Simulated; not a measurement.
# CH₄ClFOSi: single points with varied inputs

Aim: run CH₄ClFOSi under a spread of inputs, and see what each costs and gives.

Program: an electronic-structure code, Gaussian basis. Level of theory: the settings change from run to run. These are calculated values, not measurements.

## 1. The relaxed structure

The structure was relaxed beforehand with PBE0-D4 in a triple-zeta def2 set.

SMILES `CO[SiH](F)Cl`, 9 atoms, charge 0, spin multiplicity 1.

Atoms are counted from 1 here; the program's logs count them from 0.

Bond lengths: C1–O2 1.415 Å, C1–H6 1.090 Å, C1–H7 1.093 Å, C1–H8 1.093 Å, O2–Si3 1.609 Å, Si3–F4 1.588 Å, Si3–Cl5 2.040 Å, Si3–H9 1.465 Å. Angles: O2–C1–H6 107.8°, O2–C1–H7 110.8°, O2–C1–H8 111.0°, H6–C1–H7 109.0°, H6–C1–H8 109.0°, H7–C1–H8 109.2°, C1–O2–Si3 128.0°, O2–Si3–F4 111.1°, O2–Si3–Cl5 111.0°, O2–Si3–H9 108.4°, F4–Si3–Cl5 106.1°, F4–Si3–H9 109.3°, Cl5–Si3–H9 110.9°.

## 2. B97/def2-SVPD

The input, in.yaml:

```yaml
crystal:
  periodic: [false, false, false]
  atoms:
    - {symbol: C, position_ang: [-1.382297, -0.152840, 0.047777]}
    - {symbol: O, position_ang: [-0.141885, -0.627268, -0.440627]}
    - {symbol: Si, position_ang: [1.329816, -0.058956, -0.123469]}
    - {symbol: F, position_ang: [1.718596, -0.298904, 1.397189]}
    - {symbol: Cl, position_ang: [1.415189, 1.958248, -0.418701]}
    - {symbol: H, position_ang: [-2.173536, -0.683667, -0.481295]}
    - {symbol: H, position_ang: [-1.477472, -0.347517, 1.119075]}
    - {symbol: H, position_ang: [-1.490270, 0.920030, -0.133337]}
    - {symbol: H, position_ang: [2.290259, -0.755424, -0.983711]}
basis:
  gaussian: {orbitals: def2-SVPD}
hamiltonian: {xc: {name: B97}}
```

Launch:

```
> dft run in.yaml --threads 4 --pin off --events-out ev --progress --plain --max-ram 10444MiB
```

Output:

```text
Functional definition: B97
  name "B97"
  cite "Becke, J. Chem. Phys. 107, 8554 (1997) doi:10.1063/1.475007"
  parameter cx = 0.1943
  parameter cx0 = 0.8094
  parameter cx1 = 0.5073
  parameter cx2 = 0.7481
  parameter css0 = 0.1737
  parameter css1 = 2.3487
  parameter css2 = -2.4868
  parameter cos0 = 0.9454
  parameter cos1 = 0.7471
  parameter cos2 = -4.5961
  exchange = spin_sum(e_x_unif_s*poly(b97_u_x, cx0, cx1, cx2)) + cx*exact_x
  correlation = spin_sum(e_c_pw_same_spin*poly(b97_u_same, css0, css1, css2))
      + integral(e_c_pw_opposite_spin*poly(b97_u_opposite, cos0, cos1, cos2))
1308 factors; their error is unknown
mean field evaluation 1: about -26249.5116 eV, gradient 5.6e1 eV
mean field evaluation 2: about -26239.9796 eV, gradient 9.2e1 eV
mean field evaluation 4: about -26255.1937 eV, gradient 4.1e0 eV
mean field evaluation 8: about -26255.3334 eV, gradient 1.6e-1 eV
mean field -26255.33341696 eV, -964.8657065692 hartree, gradient 6.6e-5 eV, S^2 0.000000; 0 other end points of the search recorded, 0 dependent functions left out
reference -26255.33344871 eV, -964.8657077358 hartree; 29, 29 occupied and 120, 120 virtual orbitals, 1308 factors
Total energy: -26255.33344871 eV, -964.8657077358 hartree
```

Run time: 1.6 s. Hardware: 4 threads of Intel Xeon 6975P-C, shared host.

## 3. wB97X/aug-pcseg-2

Set apart from the defaults: a grid of angular degree 11.

Changes to in.yaml since step 2:

```diff
@@ -13,3 +13,3 @@
 basis:
-  gaussian: {orbitals: def2-SVPD}
-hamiltonian: {xc: {name: B97}}
+  gaussian: {orbitals: aug-pcseg-2, final_grid: {core_spheres: 5, valence_spheres: 4, degree: 11}}
+hamiltonian: {xc: {name: wB97X}}
```

The command is unchanged.

Output, cut to the lines that bear on the results:

```text
Functional definition: wB97X
  name "wB97X"
  cite "Chai & Head-Gordon, J. Chem. Phys. 128, 084106 (2008) doi:10.1063/1.2834918"
  cite "Becke, J. Chem. Phys. 107, 8554 (1997) doi:10.1063/1.475007"
[...]
  # The coefficients of nought are those of the uniform gas.
[...]
      + exact_x_lr(omega)
[...]
      + integral(e_c_pw_opposite_spin*poly(b97_u_opposite, 1, cos1, cos2, cos3, cos4))
1511 factors; their error is unknown
588 factors; integrals over basis functions are off by at most 3.6e-5 eV
[...]
mean field -26272.85038847 eV, -965.5094433987 hartree, gradient 5.0e-5 eV, S^2 0.000000; 0 other end points of the search recorded, 0 dependent functions left out
reference -26272.85033391 eV, -965.5094413937 hartree; 29, 29 occupied and 301, 301 virtual orbitals, 1511 factors
Total energy: -26272.85033391 eV, -965.5094413937 hartree
```

Run time: 2.9 s. Hardware: 4 threads of Intel Xeon 6975P-C, shared host; peak memory 1.1 GiB.

## 4. r2SCANh/pcseg-2

Set apart from the defaults: high accuracy.

Changes to in.yaml since step 3:

```diff
@@ -13,3 +13,5 @@
 basis:
-  gaussian: {orbitals: aug-pcseg-2, final_grid: {core_spheres: 5, valence_spheres: 4, degree: 11}}
-hamiltonian: {xc: {name: wB97X}}
+  gaussian: {orbitals: pcseg-2}
+hamiltonian: {xc: {name: r2SCANh}}
+accuracy: high
+output: {forces: true}
```

Same command.

Output, cut to the lines that bear on the results:

```text
Functional definition: r2SCANh
  name "r2SCANh"
  cite "Bursch, Neugebauer, Ehlert & Grimme, J. Chem. Phys. 156, 134105 (2022) doi:10.1063/5.0086040"
  cite "Furness, Kaplan, Ning, Perdew & Sun, J. Phys. Chem. Lett. 11, 8208 (2020) doi:10.1021/acs.jpclett.0c02405"
  cite "Furness, Kaplan, Ning, Perdew & Sun, J. Phys. Chem. Lett. 11, 9248 (2020) doi:10.1021/acs.jpclett.0c03077"
  parent r2scan
[...]
3861 factors; integrals over basis functions are off by at most 1.8e-8 eV
[...]
mean field -26269.53795411 eV, -965.3877136812 hartree, gradient 5.7e-8 eV, S^2 0.000000; 0 other end points of the search recorded, 0 dependent functions left out
[...]
reference -26269.53795511 eV, -965.3877137179 hartree; 29, 29 occupied and 185, 185 virtual orbitals, 3861 factors
Total energy: -26269.53795511 eV, -965.3877137179 hartree
Atom 0 at    -1.382297    -0.152840     0.047777 Å, force    -0.232631     0.064752     0.078969 eV/Å
Atom 1 at    -0.141885    -0.627268    -0.440627 Å, force     0.268441     0.027833     0.000928 eV/Å
Atom 2 at     1.329816    -0.058956    -0.123469 Å, force    -0.006411    -0.099749     0.061923 eV/Å
Atom 3 at     1.718596    -0.298904     1.397189 Å, force    -0.071554     0.033381    -0.196944 eV/Å
Atom 4 at     1.415189     1.958248    -0.418701 Å, force    -0.005287    -0.054228     0.014171 eV/Å
Atom 5 at    -2.173536    -0.683667    -0.481295 Å, force     0.087931     0.059161     0.059787 eV/Å
Atom 6 at    -1.477472    -0.347517     1.119075 Å, force     0.015050     0.016621    -0.100328 eV/Å
Atom 7 at    -1.490270     0.920030    -0.133337 Å, force     0.014253    -0.102394     0.011812 eV/Å
Atom 8 at     2.290259    -0.755424    -0.983711 Å, force    -0.069792     0.054623     0.069680 eV/Å
Dipole moment:    -0.309198    -0.083068    -0.077410 e Å
```

Wall time 11 s (4 threads of Intel Xeon 6975P-C, shared host); peak memory 1.4 GiB.

Largest force 0.270 eV/Å, dipole 1.58 D.

## 5. BHLYP/6-31G

Set apart from the defaults: unrestricted orbitals, atoms shaken by 0.15 Å, density fitting with def2-universal-jkfit, a grid of angular degree 47, a point charge of -1.00 e beside it, D3(BJ) dispersion.

The input, in.yaml:

```yaml
crystal:
  periodic: [false, false, false]
  atoms:
    - {symbol: C, position_ang: [-1.321207, -0.297582, 0.043702]}
    - {symbol: O, position_ang: [-0.078757, -0.191606, -0.620731]}
    - {symbol: Si, position_ang: [1.272005, -0.225125, -0.308023]}
    - {symbol: F, position_ang: [1.763220, -0.361344, 1.507016]}
    - {symbol: Cl, position_ang: [1.570385, 1.902384, -0.588792]}
    - {symbol: H, position_ang: [-2.016788, -0.679722, -0.365140]}
    - {symbol: H, position_ang: [-1.444421, -0.320862, 1.049618]}
    - {symbol: H, position_ang: [-1.410746, 0.890262, -0.043629]}
    - {symbol: H, position_ang: [2.251458, -0.781380, -1.029285]}
basis:
  gaussian: {orbitals: 6-31G, fitting: {mean_field: def2-universal-jkfit}, final_grid: {core_spheres: 20, valence_spheres: 16, degree: 47}, point_charges: [{charge: -1.00, position_ang: [6.705, 0.660, 0.079]}]}
magnetization: {spin_polarized: true, initial_magnetization: 0}
hamiltonian: {xc: {name: BHLYP}, dispersion: d3bj}
```

The command is unchanged.

Output:

```text
Functional definition: BHLYP
  name "BHLYP"
  cite "Becke, J. Chem. Phys. 98, 1372 (1993) doi:10.1063/1.464304"
  cite "Becke, Phys. Rev. A 38, 3098 (1988) doi:10.1103/PhysRevA.38.3098"
  cite "Lee, Yang & Parr, Phys. Rev. B 37, 785 (1988) doi:10.1103/PhysRevB.37.785"
  parameter a = 0.5
  exchange = (1 - a)*b88_x + a*exact_x
  correlation = lyp_c
557 factors; integrals over basis functions are off by at most 5.5e-2 eV
mean field evaluation 1: about -26252.5455 eV, gradient 3.4e1 eV
mean field evaluation 2: about -26251.8792 eV, gradient 3.9e1 eV
mean field evaluation 4: about -26256.9880 eV, gradient 1.2e0 eV
mean field evaluation 8: about -26256.9939 eV, gradient 8.4e-3 eV
mean field -26256.99387708 eV, -964.9267273530 hartree, gradient 2.0e-5 eV, S^2 0.000000; 0 other end points of the search recorded, 0 dependent functions left out
reference -26256.99403838 eV, -964.9267332807 hartree; 29, 29 occupied and 32, 32 virtual orbitals, 557 factors
Total energy: -26257.27134212 eV, -964.9369240052 hartree
```

Run time: 0.75 s. Hardware: 4 threads of Intel Xeon 6975P-C, shared host.

⟨S²⟩ 0.000.

## 6. PBE-QIDH/aug-pcseg-2

This run has atoms shaken by 0.08 Å.

The input, in.yaml:

```yaml
crystal:
  periodic: [false, false, false]
  atoms:
    - {symbol: C, position_ang: [-1.485899, -0.285396, 0.088241]}
    - {symbol: O, position_ang: [-0.143148, -0.607015, -0.315511]}
    - {symbol: Si, position_ang: [1.178644, 0.004641, -0.098317]}
    - {symbol: F, position_ang: [1.662509, -0.333704, 1.371152]}
    - {symbol: Cl, position_ang: [1.504890, 1.894316, -0.439682]}
    - {symbol: H, position_ang: [-2.244816, -0.660294, -0.505933]}
    - {symbol: H, position_ang: [-1.516135, -0.411218, 1.078904]}
    - {symbol: H, position_ang: [-1.565263, 0.835340, -0.099812]}
    - {symbol: H, position_ang: [2.065587, -0.734397, -0.969884]}
basis:
  gaussian: {orbitals: aug-pcseg-2}
hamiltonian: {xc: {name: PBE-QIDH}}
```

Launched as before.

Output, cut to the lines that bear on the results:

```text
Functional definition: PBE-QIDH
  name "PBE-QIDH"
  cite "Brémond, Sancho-García, Pérez-Jiménez & Adamo, J. Chem. Phys. 141, 031101 (2014) doi:10.1063/1.4890314"
  cite "Perdew, Burke & Ernzerhof, Phys. Rev. Lett. 77, 3865 (1996) doi:10.1103/PhysRevLett.77.3865"
[...]
2080 factors; integrals over basis functions are off by at most 1.4e-3 eV
[...]
mean field -26244.54787464 eV, -964.4693451994 hartree, gradient 4.5e-6 eV, S^2 0.000000; 0 other end points of the search recorded, 0 dependent functions left out
13 core orbitals not correlated: weight in the atoms' cores, before any rotation towards them, 1.000 or more for the frozen orbitals, at most 0.000 for the correlated occupied ones
reference -26244.54789601 eV, -964.4693459849 hartree; 16, 16 occupied and 301, 301 virtual orbitals, 2080 factors
second order -28.89089593 eV of doubles, -0.00000000 eV of singles
Total energy: -26254.17819466 eV, -964.8232529325 hartree
```

Run time: 6.5 s. Hardware: 4 threads of Intel Xeon 6975P-C, shared host; peak memory 1.5 GiB.

## 7. B97M-V/def2-TZVPD

This run has density fitting with def2-universal-jkfit.

The input, in.yaml:

```yaml
crystal:
  periodic: [false, false, false]
  atoms:
    - {symbol: C, position_ang: [-1.382297, -0.152840, 0.047777]}
    - {symbol: O, position_ang: [-0.141885, -0.627268, -0.440627]}
    - {symbol: Si, position_ang: [1.329816, -0.058956, -0.123469]}
    - {symbol: F, position_ang: [1.718596, -0.298904, 1.397189]}
    - {symbol: Cl, position_ang: [1.415189, 1.958248, -0.418701]}
    - {symbol: H, position_ang: [-2.173536, -0.683667, -0.481295]}
    - {symbol: H, position_ang: [-1.477472, -0.347517, 1.119075]}
    - {symbol: H, position_ang: [-1.490270, 0.920030, -0.133337]}
    - {symbol: H, position_ang: [2.290259, -0.755424, -0.983711]}
basis:
  gaussian: {orbitals: def2-TZVPD, fitting: {mean_field: def2-universal-jkfit}}
hamiltonian: {xc: {name: B97M-V}}
output: {forces: true}
```

The command is unchanged.

Output, cut to the lines that bear on the results:

```text
Functional definition: B97M-V
  name "B97M-V"
  cite "Mardirossian & Head-Gordon, J. Chem. Phys. 142, 074111 (2015) doi:10.1063/1.4907719"
  cite "Becke, J. Chem. Phys. 107, 8554 (1997) doi:10.1063/1.475007"
  cite "Vydrov & Van Voorhis, J. Chem. Phys. 133, 244103 (2010) doi:10.1063/1.3521275"
  # Of w^i u^j: cxij and so on, Table III.
[...]
  gx(w, u) = cx00 + cx01*u + cx02*u^2 + (cx10 + cx11*u)*w
  gss(w, u) = css00 + css02*u^2 + css10*w + (css32*w^3 + css42*w^4)*u^2
  gos(w, u) = cos00 + cos01*u + cos03*u^3 + cos10*w + cos32*w^3*u^2
[...]
      + integral(e_c_pw_mod_opposite_spin*gos(b97_w_opposite, b97_u_opposite)) + vv10(b, c)
557 factors; integrals over basis functions are off by at most 1.6e0 eV
[...]
mean field -26267.18401971 eV, -965.3012081876 hartree, gradient 4.1e-5 eV, S^2 0.000000; 0 other end points of the search recorded, 0 dependent functions left out
[...]
Total energy: -26267.18411080 eV, -965.3012115350 hartree
Atom 0 at    -1.382297    -0.152840     0.047777 Å, force    -0.198917     0.095883     0.099241 eV/Å
Atom 1 at    -0.141885    -0.627268    -0.440627 Å, force     0.252795    -0.024502    -0.041470 eV/Å
Atom 2 at     1.329816    -0.058956    -0.123469 Å, force    -0.057923    -0.034409     0.132540 eV/Å
Atom 3 at     1.718596    -0.298904     1.397189 Å, force    -0.060424     0.036977    -0.244196 eV/Å
Atom 4 at     1.415189     1.958248    -0.418701 Å, force    -0.007053    -0.089459     0.018942 eV/Å
Atom 5 at    -2.173536    -0.683667    -0.481295 Å, force     0.156637     0.102576     0.101798 eV/Å
Atom 6 at    -1.477472    -0.347517     1.119075 Å, force     0.003719     0.039688    -0.181834 eV/Å
Atom 7 at    -1.490270     0.920030    -0.133337 Å, force     0.008699    -0.175256     0.035570 eV/Å
Atom 8 at     2.290259    -0.755424    -0.983711 Å, force    -0.097533     0.048503     0.079410 eV/Å
Dipole moment:    -0.299527    -0.053399    -0.066624 e Å
```

Wall time 3.6 s (4 threads of Intel Xeon 6975P-C, shared host).

Largest force 0.257 eV/Å, dipole 1.50 D.

## 8. B97M-V/ANO-RCC-VTZP

Options: the search for lower states set to full.

Changes to in.yaml since step 7:

```diff
@@ -13,4 +13,5 @@
 basis:
-  gaussian: {orbitals: def2-TZVPD, fitting: {mean_field: def2-universal-jkfit}}
+  gaussian: {orbitals: ANO-RCC-VTZP}
 hamiltonian: {xc: {name: B97M-V}}
+scf: {lower_state_search: full}
 output: {forces: true}
```

The command is unchanged.

Output, cut to the lines that bear on the results:

```text
Functional definition: B97M-V
  name "B97M-V"
  cite "Mardirossian & Head-Gordon, J. Chem. Phys. 142, 074111 (2015) doi:10.1063/1.4907719"
  cite "Becke, J. Chem. Phys. 107, 8554 (1997) doi:10.1063/1.475007"
  cite "Vydrov & Van Voorhis, J. Chem. Phys. 133, 244103 (2010) doi:10.1063/1.3521275"
  # Of w^i u^j: cxij and so on, Table III.
[...]
  gx(w, u) = cx00 + cx01*u + cx02*u^2 + (cx10 + cx11*u)*w
  gss(w, u) = css00 + css02*u^2 + css10*w + (css32*w^3 + css42*w^4)*u^2
  gos(w, u) = cos00 + cos01*u + cos03*u^3 + cos10*w + cos32*w^3*u^2
[...]
      + integral(e_c_pw_mod_opposite_spin*gos(b97_w_opposite, b97_u_opposite)) + vv10(b, c)
1546 factors; their error is unknown
[...]
mean field -26326.56777839 eV, -967.4835210671 hartree, gradient 2.7e-5 eV, S^2 0.000000; 0 other end points of the search recorded, 0 dependent functions left out
[...]
Total energy: -26326.56787625 eV, -967.4835246636 hartree
Relativity: scalar
Atom 0 at    -1.382297    -0.152840     0.047777 Å, force    -0.216530     0.107148     0.107653 eV/Å
Atom 1 at    -0.141885    -0.627268    -0.440627 Å, force     0.065358    -0.091601    -0.069270 eV/Å
Atom 2 at     1.329816    -0.058956    -0.123469 Å, force     0.075540     0.012742    -0.087645 eV/Å
Atom 3 at     1.718596    -0.298904     1.397189 Å, force    -0.006573    -0.001489    -0.003691 eV/Å
Atom 4 at     1.415189     1.958248    -0.418701 Å, force    -0.007760    -0.041734     0.014551 eV/Å
Atom 5 at    -2.173536    -0.683667    -0.481295 Å, force     0.184668     0.115821     0.115447 eV/Å
Atom 6 at    -1.477472    -0.347517     1.119075 Å, force     0.008449     0.042963    -0.210751 eV/Å
Atom 7 at    -1.490270     0.920030    -0.133337 Å, force     0.014821    -0.204321     0.038392 eV/Å
Atom 8 at     2.290259    -0.755424    -0.983711 Å, force    -0.117974     0.060472     0.095314 eV/Å
Dipole moment:    -0.300996    -0.049639    -0.066576 e Å
```

Run time: 7.5 s. Hardware: 4 threads of Intel Xeon 6975P-C, shared host; peak memory 0.5 GiB.

Largest force 0.264 eV/Å, dipole 1.50 D.

## 9. RPBE/def2-mTZVPP

Set apart from the defaults: unrestricted orbitals, D4 dispersion.

Changes to in.yaml since step 8:

```diff
@@ -13,5 +13,4 @@
 basis:
-  gaussian: {orbitals: ANO-RCC-VTZP}
-hamiltonian: {xc: {name: B97M-V}}
-scf: {lower_state_search: full}
-output: {forces: true}
+  gaussian: {orbitals: def2-mTZVPP}
+magnetization: {spin_polarized: true, initial_magnetization: 0}
+hamiltonian: {xc: {name: RPBE}, dispersion: d4}
```

Same command.

Output:

```text
Functional definition: RPBE
  name "RPBE"
  cite "Hammer, Hansen & Nørskov, Phys. Rev. B 59, 7413 (1999) doi:10.1103/PhysRevB.59.7413"
  cite "Perdew, Burke & Ernzerhof, Phys. Rev. Lett. 77, 3865 (1996) doi:10.1103/PhysRevLett.77.3865"
  parameter kappa = 0.804
  parameter beta = 0.06672455060314922
  exchange = rpbe_x(kappa = kappa, mu = beta*pi^2/3)
  correlation = pbe_c(beta = beta)
1225 factors; their error is unknown
mean field evaluation 1: about -26262.6601 eV, gradient 4.8e1 eV
mean field evaluation 2: about -26230.8686 eV, gradient 1.0e2 eV
mean field evaluation 4: about -26270.4228 eV, gradient 7.8e0 eV
mean field evaluation 8: about -26270.6079 eV, gradient 2.0e-1 eV
mean field evaluation 16: about -26270.5879 eV, gradient 5.5e-5 eV
mean field -26270.58787573 eV, -965.4262975889 hartree, gradient 1.2e-5 eV, S^2 0.000000; 0 other end points of the search recorded, 0 dependent functions left out
reference -26270.58791305 eV, -965.4262989606 hartree; 29, 29 occupied and 112, 112 virtual orbitals, 1225 factors
Total energy: -26271.29824126 eV, -965.4524030409 hartree
```

It took 1 s on 4 threads of Intel Xeon 6975P-C, shared host.

⟨S²⟩ 0.000.

## 10. PBE-QIDH/cc-pVTZ-DK

This run has relativity set to none.

Changes to in.yaml since step 9:

```diff
@@ -13,4 +13,4 @@
 basis:
-  gaussian: {orbitals: def2-mTZVPP}
-magnetization: {spin_polarized: true, initial_magnetization: 0}
-hamiltonian: {xc: {name: RPBE}, dispersion: d4}
+  gaussian: {orbitals: cc-pVTZ-DK}
+hamiltonian: {xc: {name: PBE-QIDH}, pseudopotentials: {relativity: none}}
+output: {forces: true}
```

Launched as before.

Output, cut to the lines that bear on the results:

```text
Functional definition: PBE-QIDH
  name "PBE-QIDH"
  cite "Brémond, Sancho-García, Pérez-Jiménez & Adamo, J. Chem. Phys. 141, 031101 (2014) doi:10.1063/1.4890314"
  cite "Perdew, Burke & Ernzerhof, Phys. Rev. Lett. 77, 3865 (1996) doi:10.1103/PhysRevLett.77.3865"
[...]
1255 factors; integrals over basis functions are off by at most 1.1e-3 eV
[...]
mean field -26230.62494342 eV, -963.9576869147 hartree, gradient 5.3e-6 eV, S^2 0.000000; 0 other end points of the search recorded, 0 dependent functions left out
13 core orbitals not correlated: weight in the atoms' cores, before any rotation towards them, 1.000 or more for the frozen orbitals, at most 0.000 for the correlated occupied ones
reference -26230.62495517 eV, -963.9576873463 hartree; 16, 16 occupied and 185, 185 virtual orbitals, 1255 factors
second order -29.33424192 eV of doubles, -0.00000000 eV of singles
[...]
WARN: the results are in doubt because the basis set is contracted for relativity, which is off
Total energy: -26240.40303581 eV, -964.3170251820 hartree
Atom 0 at    -1.382297    -0.152840     0.047777 Å, force    -0.031940     0.023541     0.024890 eV/Å
Atom 1 at    -0.141885    -0.627268    -0.440627 Å, force    -0.149221     0.052174     0.046343 eV/Å
Atom 2 at     1.329816    -0.058956    -0.123469 Å, force     0.064316    -0.090416    -0.051967 eV/Å
Atom 3 at     1.718596    -0.298904     1.397189 Å, force    -0.016240     0.020320    -0.030221 eV/Å
Atom 4 at     1.415189     1.958248    -0.418701 Å, force    -0.003980    -0.016957     0.006532 eV/Å
Atom 5 at    -2.173536    -0.683667    -0.481295 Å, force     0.162421     0.101167     0.100746 eV/Å
Atom 6 at    -1.477472    -0.347517     1.119075 Å, force     0.027280     0.034426    -0.206023 eV/Å
Atom 7 at    -1.490270     0.920030    -0.133337 Å, force     0.030007    -0.202578     0.031467 eV/Å
Atom 8 at     2.290259    -0.755424    -0.983711 Å, force    -0.082644     0.078323     0.078232 eV/Å
Dipole moment:    -0.306631    -0.070675    -0.072448 e Å
In doubt: the basis set is contracted for relativity, which is off
```

Wall time 4.9 s (4 threads of Intel Xeon 6975P-C, shared host); peak memory 0.69 GiB.

Largest force 0.216 eV/Å, dipole 1.55 D. The log holds a warning on this run.

## 11. All runs side by side

| level | charge | multiplicity | geometry | functions | energy (eV) | time |
| --- | --- | --- | --- | --- | --- | --- |
| B97/def2-SVPD | 0 | 1 | relaxed | 149 | -26255.333 | 1.6 s |
| wB97X/aug-pcseg-2 | 0 | 1 | relaxed | 330 | -26272.850 | 2.9 s |
| r2SCANh/pcseg-2 | 0 | 1 | relaxed | 214 | -26269.538 | 11 s |
| BHLYP/6-31G | 0 | 1 | shaken, point charge | 61 | -26257.271 | 0.75 s |
| PBE-QIDH/aug-pcseg-2 | 0 | 1 | shaken | 330 | -26254.178 | 6.5 s |
| B97M-V/def2-TZVPD | 0 | 1 | relaxed | 242 | -26267.184 | 3.6 s |
| B97M-V/ANO-RCC-VTZP | 0 | 1 | relaxed | 214 | -26326.568 | 7.5 s |
| RPBE/def2-mTZVPP | 0 | 1 | relaxed | 141 | -26271.298 | 1 s |
| PBE-QIDH/cc-pVTZ-DK | 0 | 1 | relaxed | 214 | -26240.403 | 4.9 s |

## 12. What came out

```
                                         quantity                  value
                                             runs                      9
                                         quickest    BHLYP/6-31G, 0.75 s
                                          slowest  r2SCANh/pcseg-2, 11 s
spread of total energies, same state and geometry                86.2 eV
                  dipole, same state and geometry         1.50 to 1.58 D
```

What this shows: Run time spans a factor of 14, from BHLYP/6-31G to r2SCANh/pcseg-2. The jobs differ in tasks and options as well as level. The totals spread over 86 eV; they can't be compared across methods or bases. Some of these runs are scalar-relativistic and others not, which shifts the totals of all-electron atoms past neon by several eV an atom and more; core potentials, where a basis has them, take the core out of the total altogether. At the PBE0-D4/def2-TZVP geometry and in the same state, the sound runs without point charges leave forces up to 0.27 eV/Å (r2SCANh/pcseg-2). At that geometry and state the dipole changes by 6 % between the lowest and highest value.
